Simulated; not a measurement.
# NbP (I4_1md): from the listed cell to zero pressure

Where does the pressure of NbP (I4_1md) vanish?

Computed with an electronic-structure code (DFT r²SCAN, scalar-relativistic, plane waves, PAW, unless a step's input says otherwise).

**The experiment to reproduce.**

From “Conductance spectra of (Nb, Pb, In)/NbP -- superconductor/Weyl semimetal junctions”, 2019, arxiv:1908.07359, for a bulk crystal of NbP: lattice constant a 3.33544 ± 0.00006 Å.

How close the calculation comes is told below.

## (1) The system as given

The structure is tetragonal, space group I4_1md (No. 109). The conventional cell has a = 3.350 Å, b = 3.350 Å, c = 11.480 Å, α = 90.00°, β = 90.00°, γ = 90.00°. Around Nb (site symmetry 2mm) lie 6 P at 2.55 Å. P (site symmetry 2mm) has 6 Nb at 2.55 Å as nearest neighbours.

As a file:

```xyz
4
Lattice="-1.6749 1.6749 5.7401 1.6749 -1.6749 5.7401 1.6749 1.6749 -5.7401" Properties=species:S:1:pos:R:3 pbc="T T T"
Nb    0.0000    0.0000    8.6088
Nb    1.6749    0.0000    5.7387
P     0.0000    0.0000    3.8200
P     1.6749    0.0000    0.9500
```

## (2) First run, at the start cell

The input, input.yaml:

```yaml
crystal:
  lattice:
    - [-1.6749232544, 1.6749232544, 5.7401081759]
    - [1.6749232544, -1.6749232544, 5.7401081759]
    - [1.6749232544, 1.6749232544, -5.7401081759]
  atoms:
    - { symbol: Nb, position: [0.7498808, 0.7498808, 0.0] }
    - { symbol: Nb, position: [0.4998808, 0.9998808, 0.5] }
    - { symbol: P, position: [0.33274777, 0.33274777, 0.0] }
    - { symbol: P, position: [0.08274778, 0.58274778, 0.5] }
basis:
  ecutwfc: 420
  ecutrho_ratio: 4
kpoints:
  mp_grid: { grid: [8, 8, 8] }
hamiltonian:
  xc: pbe
scf:
  occupations: { method: gaussian, width: 0.05 }
output:
  forces: true
  stress: true
  eigenvalues: true
relax:
  f_tol: 0.03
  max_steps: 60
  cell: { stress_tol: 0.3 }
```

Launch:

```console
> dft run input.yaml --threads 1 --pin off --max-ram 2560MiB --backend cpu --events-out ev --progress --plain --runs-dir out
```

Standard output, shortened:

```text
Warning: RAYON_NUM_THREADS=1 ignored (pool sized by the plan → 1); use --threads N
[...]
Pseudopotentials: kind: paw
Pseudopotential: Nb, paw, valence charge 13, recommended cutoff 420 eV (normal), Nb.paw
Pseudopotential: P, paw, valence charge 5, recommended cutoff 420 eV (normal), P.paw
Functional definition: PBE
[...]
Crystal: 4 atoms, lattice volume = 64.412 Å³
Basis set: ecut = 420 eV, 1231 PW (Γ), FFT grids on a1+a3, a2+a3, a3, exchange–correlation on 48×48×90 points (8 copies of the dense FFT grid, shifted against one another)
Bands: 22, of which v1, the nominal top of the filled ones, is band 18 counted from 1 (17 counted from 0)
Symmetry: 8 space group operations
Space group: I41md (ITA 109), of the structure as read, at distance tolerance 4.0e-5 Å
k-points: 59 of 512 (time reversal used)
[...]
SCF iter   1: F=—  HF=-10620.056818 eV  |F-HF|=—  |Δ(HF+E_count)|=         —  Δρ=8.22e-3  dr2=3.19e-2  ethr=1.77e-3  ⟨swp⟩=6.0  Hψ=6576  notcnv=0
[...]
relax step   1: F+E_penalty+E_count = -10620.05568793 eV  Δ(F+E_penalty+E_count) = +0.000e0 eV  max|allowed force component| = 2.074e-2 eV/Å  Δτ_max = 0.0000 Å  P = -1.013 GPa  Ω = 64.412 Å³  (6 SCF iters, dr2 threshold 1.00e-7 eV, accepted)
[...]
SCF converged after 6 iterations
Free energy (F): -10620.056855 eV
[...]
E sigma→0 (E₀):  -10620.056259 eV
Entropy (-TS):   -0.001192 eV (-0.298 meV/atom)
Fermi energy:    14.938448 eV
[...]
--- Forces (eV/Å), atoms counted from 1 ---
  atom   1  Nb    -0.00000000     0.00000000     0.00313177
  atom   2  Nb     0.00000000     0.00000000     0.00313177
  atom   3  P     -0.00000000     0.00000000    -0.00313178
  atom   4  P      0.00000000    -0.00000000    -0.00313178
[...]
--- Stress (GPa, compression-positive) ---
        0.007244       0.000000       0.000000
        0.000000       0.007244      -0.000000
        0.000000      -0.000000      -0.002305
  P = ⅓ Tr σ = 0.0041 GPa (0.041 kbar)
--- Band table (eV; the first three rows and the last of 59) ---
[... band rows left out ...]
[...]
--- Relaxed structure (3 steps of the walk, 3 accepted, 1 SCFs on fresh bases) ---
  F+E_penalty+E_count = -10620.05685503 eV   max|allowed force component| = 3.132e-3 eV/Å   (the final SCF, on the basis selected at the relaxed cell)
  cell:  # Å, volume = 64.0589 Å³
    - [-1.6722309042544121, 1.6722309042544121, 5.726996022872583]
    - [1.6722309042544121, -1.6722309042544121, 5.726996022872583]
    - [1.6722309042544121, 1.6722309042544121, -5.726996022872583]
  atoms:
    - { symbol: Nb, position: [0.7499736712358487, 0.7499736712358487, -1.842761734464482e-33] }
    - { symbol: Nb, position: [0.4999736712358487, 0.9999736712358487, 0.49999999999999994] }
    - { symbol: P, position: [0.3326549037641512, 0.3326549037641513, 0.0] }
    - { symbol: P, position: [0.08265490376415122, 0.5826549037641513, 0.49999999999999994] }
```

Wall time 37 s (1 thread of Arm Neoverse V1, shared host); peak memory 0.39 GiB.

How the relaxation went:

| step | energy from step 1 (meV/atom) | largest force component (eV/Å) | pressure (GPa) | volume (Å³/atom) |
| --- | --- | --- | --- | --- |
| 1 | 0.0 | 0.021 | -1.01 | 16.103 |
| 2 | -0.2 | 0.005 | 0.67 | 15.956 |
| 3 | -0.3 | 0.003 | 0.00 | 16.015 |
| 4 | -0.3 | 0.003 | 0.00 | 16.015 |

Step 1 is the start. Step 4 repeats the geometry before it on a plane-wave basis chosen anew for the final cell, which leaves the energy as it was. The run keeps the 8 symmetry operations that it found, so it can't reach a distortion that breaks them.

Result: volume 16.015 Å³/atom, pressure 0.00 GPa, no gap.

## (3) Another level, run 2

The input, input.yaml:

```yaml
crystal:
  lattice:
    - [-1.6722309043, 1.6722309043, 5.7269960229]
    - [1.6722309043, -1.6722309043, 5.7269960229]
    - [1.6722309043, 1.6722309043, -5.7269960229]
  atoms:
    - { symbol: Nb, position: [0.7499736712, 0.7499736712, 0.0] }
    - { symbol: Nb, position: [0.4999736712, 0.9999736712, 0.5] }
    - { symbol: P, position: [0.3326549038, 0.3326549038, 0.0] }
    - { symbol: P, position: [0.0826549038, 0.5826549038, 0.5] }
basis:
  ecutwfc: 500
  ecutrho_ratio: 4
kpoints:
  mp_grid: { grid: [16, 16, 16] }
hamiltonian:
  xc: r2scan
scf:
  occupations: { method: gaussian, width: 0.05 }
output:
  forces: true
  stress: true
  eigenvalues: true
relax:
  f_tol: 0.02
  max_steps: 40
  cell: { stress_tol: 0.2, fix: [volume] }
```

Launch:

```console
> dft run input.yaml --threads 1 --pin off --max-ram 2560MiB --backend cpu --events-out ev --progress --plain --runs-dir out
```

Standard output, shortened:

```text
Warning: RAYON_NUM_THREADS=1 ignored (pool sized by the plan → 1); use --threads N
[...]
Pseudopotentials: kind: paw
Pseudopotential: Nb, paw, valence charge 13, recommended cutoff 500 eV (meta_gga), Nb.paw
Pseudopotential: P, paw, valence charge 5, recommended cutoff 500 eV (meta_gga), P.paw
Functional definition: r2SCAN
[...]
Crystal: 4 atoms, lattice volume = 64.059 Å³
Basis set: ecut = 500 eV, 1625 PW (Γ), FFT grids on a1+a3, a2+a3, a3, exchange–correlation on 100×100×192 points (64 copies of the dense FFT grid, shifted against one another)
Bands: 22, of which v1, the nominal top of the filled ones, is band 18 counted from 1 (17 counted from 0)
Symmetry: 8 space group operations
Space group: I41md (ITA 109), of the structure as read, at distance tolerance 4.0e-5 Å
k-points: 349 of 4096 (time reversal used)
[...]
       -0.613480      -0.000000      -0.000000
       -0.000000      -0.613480       0.000000
       -0.000000      -0.000000      -0.588229
  P = ⅓ Tr σ = -0.6051 GPa (-6.051 kbar)
--- Band table (eV; the first three rows and the last of 349) ---
[... band rows left out ...]
[...]
--- Relaxed structure (3 steps of the walk, 2 accepted, 1 SCFs on fresh bases) ---
  F+E_penalty+E_count = -10650.01645592 eV   max|allowed force component| = 2.689e-3 eV/Å   (the final SCF, on the basis selected at the relaxed cell)
  cell:  # Å, volume = 64.0589 Å³
    - [-1.6714661664999588, 1.6714661664999588, 5.732237711098015]
    - [1.6714661664999588, -1.6714661664999588, 5.732237711098015]
    - [1.6714661664999588, 1.6714661664999588, -5.732237711098015]
  atoms:
    - { symbol: Nb, position: [0.7498528977590199, 0.7498528977590199, -1.9999020329550063e-34] }
    - { symbol: Nb, position: [0.4998528977590199, 0.99985289775902, 0.5] }
    - { symbol: P, position: [0.3327756772409801, 0.3327756772409801, 2.2962415165343537e-35] }
    - { symbol: P, position: [0.08277567724098014, 0.5827756772409801, 0.5] }
```

It took 7.6 min on 1 thread of Arm Neoverse V1, shared host; peak memory 0.84 GiB.

How the relaxation went:

| step | energy from step 1 (meV/atom) | largest force component (eV/Å) | pressure (GPa) | volume (Å³/atom) |
| --- | --- | --- | --- | --- |
| 1 | 0.0 | 0.022 | -0.64 | 16.015 |
| 2 | 0.0 | 0.012 | -0.56 | 16.015 |
| 3 | 0.0 | 0.003 | -0.61 | 16.015 |
| 4 | 0.0 | 0.003 | -0.61 | 16.015 |

Step 1 is the start. Step 2 was tried and not accepted. Step 4 repeats the geometry before it on a plane-wave basis chosen anew for the final cell, which leaves the energy as it was. The run keeps the 8 symmetry operations that it found, so it can't reach a distortion that breaks them.

Read off: volume 16.015 Å³/atom, pressure -0.61 GPa, a metal on this mesh.

## (4) Volume adjusted, run 3

The input, input.yaml:

```yaml
crystal:
  lattice:
    - [-1.6692157102, 1.6692157102, 5.7245198459]
    - [1.6692157102, -1.6692157102, 5.7245198459]
    - [1.6692157102, 1.6692157102, -5.7245198459]
  atoms:
    - { symbol: Nb, position: [0.7498528978, 0.7498528978, 0.0] }
    - { symbol: Nb, position: [0.4998528978, 0.9998528978, 0.5] }
    - { symbol: P, position: [0.3327756772, 0.3327756772, 0.0] }
    - { symbol: P, position: [0.0827756772, 0.5827756772, 0.5] }
basis:
  ecutwfc: 500
  ecutrho_ratio: 4
kpoints:
  mp_grid: { grid: [16, 16, 16] }
hamiltonian:
  xc: r2scan
scf:
  occupations: { method: gaussian, width: 0.05 }
output:
  forces: true
  stress: true
  eigenvalues: true
relax:
  f_tol: 0.01
  max_steps: 40
  cell: { stress_tol: 0.1, fix: [volume] }
```

Launch:

```console
> dft run input.yaml --threads 1 --pin off --max-ram 2560MiB --backend cpu --events-out ev --progress --plain --runs-dir out
```

Standard output, shortened:

```text
Warning: RAYON_NUM_THREADS=1 ignored (pool sized by the plan → 1); use --threads N
[...]
Pseudopotentials: kind: paw
Pseudopotential: Nb, paw, valence charge 13, recommended cutoff 500 eV (meta_gga), Nb.paw
Pseudopotential: P, paw, valence charge 5, recommended cutoff 500 eV (meta_gga), P.paw
Functional definition: r2SCAN
[...]
Crystal: 4 atoms, lattice volume = 63.800 Å³
Basis set: ecut = 500 eV, 1593 PW (Γ), FFT grids on a1+a3, a2+a3, a3, exchange–correlation on 100×100×192 points (64 copies of the dense FFT grid, shifted against one another)
Bands: 22, of which v1, the nominal top of the filled ones, is band 18 counted from 1 (17 counted from 0)
Symmetry: 8 space group operations
Space group: I41md (ITA 109), of the structure as read, at distance tolerance 4.0e-5 Å
k-points: 349 of 4096 (time reversal used)
[...]
  atom   4  P      0.00000000    -0.00000000    -0.00405950
[...]
--- Stress (GPa, compression-positive) ---
        0.216869      -0.000000      -0.000000
       -0.000000       0.216869      -0.000000
       -0.000000      -0.000000       0.125260
  P = ⅓ Tr σ = 0.1863 GPa (1.863 kbar)
--- Band table (eV; the first three rows and the last of 349) ---
[... band rows left out ...]
[...]
--- Relaxed structure (1 steps of the walk, 1 accepted, 1 SCFs on fresh bases) ---
  F+E_penalty+E_count = -10650.01679508 eV   max|allowed force component| = 4.060e-3 eV/Å   (the final SCF, on the basis selected at the relaxed cell)
  cell:  # Å, volume = 63.8005 Å³
    - [-1.6692157102, 1.6692157102, 5.7245198459]
    - [1.6692157102, -1.6692157102, 5.7245198459]
    - [1.6692157102, 1.6692157102, -5.7245198459]
  atoms:
    - { symbol: Nb, position: [0.7498528978, 0.7498528978, 0.0] }
    - { symbol: Nb, position: [0.4998528978, 0.9998528978, 0.5] }
    - { symbol: P, position: [0.3327756772, 0.3327756772, 0.0] }
    - { symbol: P, position: [0.08277567720000001, 0.5827756772, 0.5] }
```

It took 3.8 min on 1 thread of Arm Neoverse V1, shared host; peak memory 0.84 GiB.

Relaxation path:

| step | energy from step 1 (meV/atom) | largest force component (eV/Å) | pressure (GPa) | volume (Å³/atom) |
| --- | --- | --- | --- | --- |
| 1 | 0.0 | 0.004 | 0.19 | 15.950 |
| 2 | 0.0 | 0.004 | 0.19 | 15.950 |

Step 1 is the start. Step 2 repeats the geometry before it on a plane-wave basis chosen anew for the final cell, which leaves the energy as it was. The run keeps the 8 symmetry operations that it found, so it can't reach a distortion that breaks them.

This gives: volume 15.950 Å³/atom, pressure 0.19 GPa, no gap.

## (5) A new volume, run 4

input.yaml: that of step 4 with these lines changed.

```diff
@@ -2,5 +2,5 @@
   lattice:
-    - [-1.6692157102, 1.6692157102, 5.7245198459]
-    - [1.6692157102, -1.6692157102, 5.7245198459]
-    - [1.6692157102, 1.6692157102, -5.7245198459]
+    - [-1.6697416321, 1.6697416321, 5.7263234776]
+    - [1.6697416321, -1.6697416321, 5.7263234776]
+    - [1.6697416321, 1.6697416321, -5.7263234776]
   atoms:
```

Launch:

```console
> dft run input.yaml --threads 1 --pin off --max-ram 2560MiB --backend cpu --events-out ev --progress --plain --runs-dir out
```

Standard output, shortened:

```text
Warning: RAYON_NUM_THREADS=1 ignored (pool sized by the plan → 1); use --threads N
[...]
Pseudopotentials: kind: paw
Pseudopotential: Nb, paw, valence charge 13, recommended cutoff 500 eV (meta_gga), Nb.paw
Pseudopotential: P, paw, valence charge 5, recommended cutoff 500 eV (meta_gga), P.paw
Functional definition: r2SCAN
[...]
Crystal: 4 atoms, lattice volume = 63.861 Å³
Basis set: ecut = 500 eV, 1609 PW (Γ), FFT grids on a1+a3, a2+a3, a3, exchange–correlation on 100×100×192 points (64 copies of the dense FFT grid, shifted against one another)
Bands: 22, of which v1, the nominal top of the filled ones, is band 18 counted from 1 (17 counted from 0)
Symmetry: 8 space group operations
Space group: I41md (ITA 109), of the structure as read, at distance tolerance 4.0e-5 Å
k-points: 349 of 4096 (time reversal used)
[...]
  atom   4  P      0.00000000    -0.00000000    -0.00373688
[...]
--- Stress (GPa, compression-positive) ---
        0.021437       0.000000       0.000000
        0.000000       0.021437      -0.000000
        0.000000      -0.000000      -0.042660
  P = ⅓ Tr σ = 0.0001 GPa (0.001 kbar)
--- Band table (eV; the first three rows and the last of 349) ---
[... band rows left out ...]
[...]
--- Relaxed structure (1 steps of the walk, 1 accepted, 1 SCFs on fresh bases) ---
  F+E_penalty+E_count = -10650.01682937 eV   max|allowed force component| = 3.738e-3 eV/Å   (the final SCF, on the basis selected at the relaxed cell)
  cell:  # Å, volume = 63.8608 Å³
    - [-1.6697416321, 1.6697416321, 5.7263234776]
    - [1.6697416321, -1.6697416321, 5.7263234776]
    - [1.6697416321, 1.6697416321, -5.7263234776]
  atoms:
    - { symbol: Nb, position: [0.7498528978, 0.7498528978, 0.0] }
    - { symbol: Nb, position: [0.4998528977999999, 0.9998528977999999, 0.5] }
    - { symbol: P, position: [0.3327756772, 0.3327756772, 0.0] }
    - { symbol: P, position: [0.0827756772, 0.5827756771999999, 0.49999999999999994] }
```

Run time: 3.8 min. Hardware: 1 thread of Arm Neoverse V1, shared host; peak memory 0.84 GiB.

Step by step:

| step | energy from step 1 (meV/atom) | largest force component (eV/Å) | pressure (GPa) | volume (Å³/atom) |
| --- | --- | --- | --- | --- |
| 1 | 0.0 | 0.004 | 0.00 | 15.965 |
| 2 | 0.0 | 0.004 | 0.00 | 15.965 |

Step 1 is the start. Step 2 repeats the geometry before it on a plane-wave basis chosen anew for the final cell, which leaves the energy as it was. The run keeps the 8 symmetry operations that it found, so it can't reach a distortion that breaks them.

Read off: volume 15.965 Å³/atom, pressure 0.00 GPa, metallic.

## (6) The runs together

| run | functional | volume (Å³/atom) | pressure (GPa) | energy from the first of its functional (meV/atom) | k mesh |
| --- | --- | --- | --- | --- | --- |
| 1 | PBE | 16.015 | 0.00 | 0.0 | 8×8×8 |
| 2 | r2SCAN | 16.015 | -0.61 | 0.0 | 16×16×16 |
| 3 | r2SCAN | 15.950 | 0.19 | -0.1 | 16×16×16 |
| 4 | r2SCAN | 15.965 | 0.00 | -0.1 | 16×16×16 |

The functional changes along the chain: a cheaper one finds the volume first.

## (7) Outcome

| quantity | value |
| --- | --- |
| volume | 15.965 Å³/atom |
| pressure | 0.00 GPa |
| conventional cell | a = 3.339 Å, b = 3.339 Å, c = 11.453 Å, α = 90.00°, β = 90.00°, γ = 90.00° |
| gap on the mesh | none (metal) |

The volume went from 16.10 to 15.97 Å³/atom (-0.9 %), where 0.00 GPa is left. A measured lattice constant a of NbP is 3.33544 Å (“Conductance spectra of (Nb, Pb, In)/NbP -- superconductor/Weyl semimetal junctions”, 2019, arxiv:1908.07359); the calculated 3.339 Å misses it by +0.1 %. 2 values of this kind are on record (3.335 to 3.33544 Å); this one was drawn at random among those near their median, those with a stated uncertainty first. The calculation has no thermal expansion or zero-point motion.
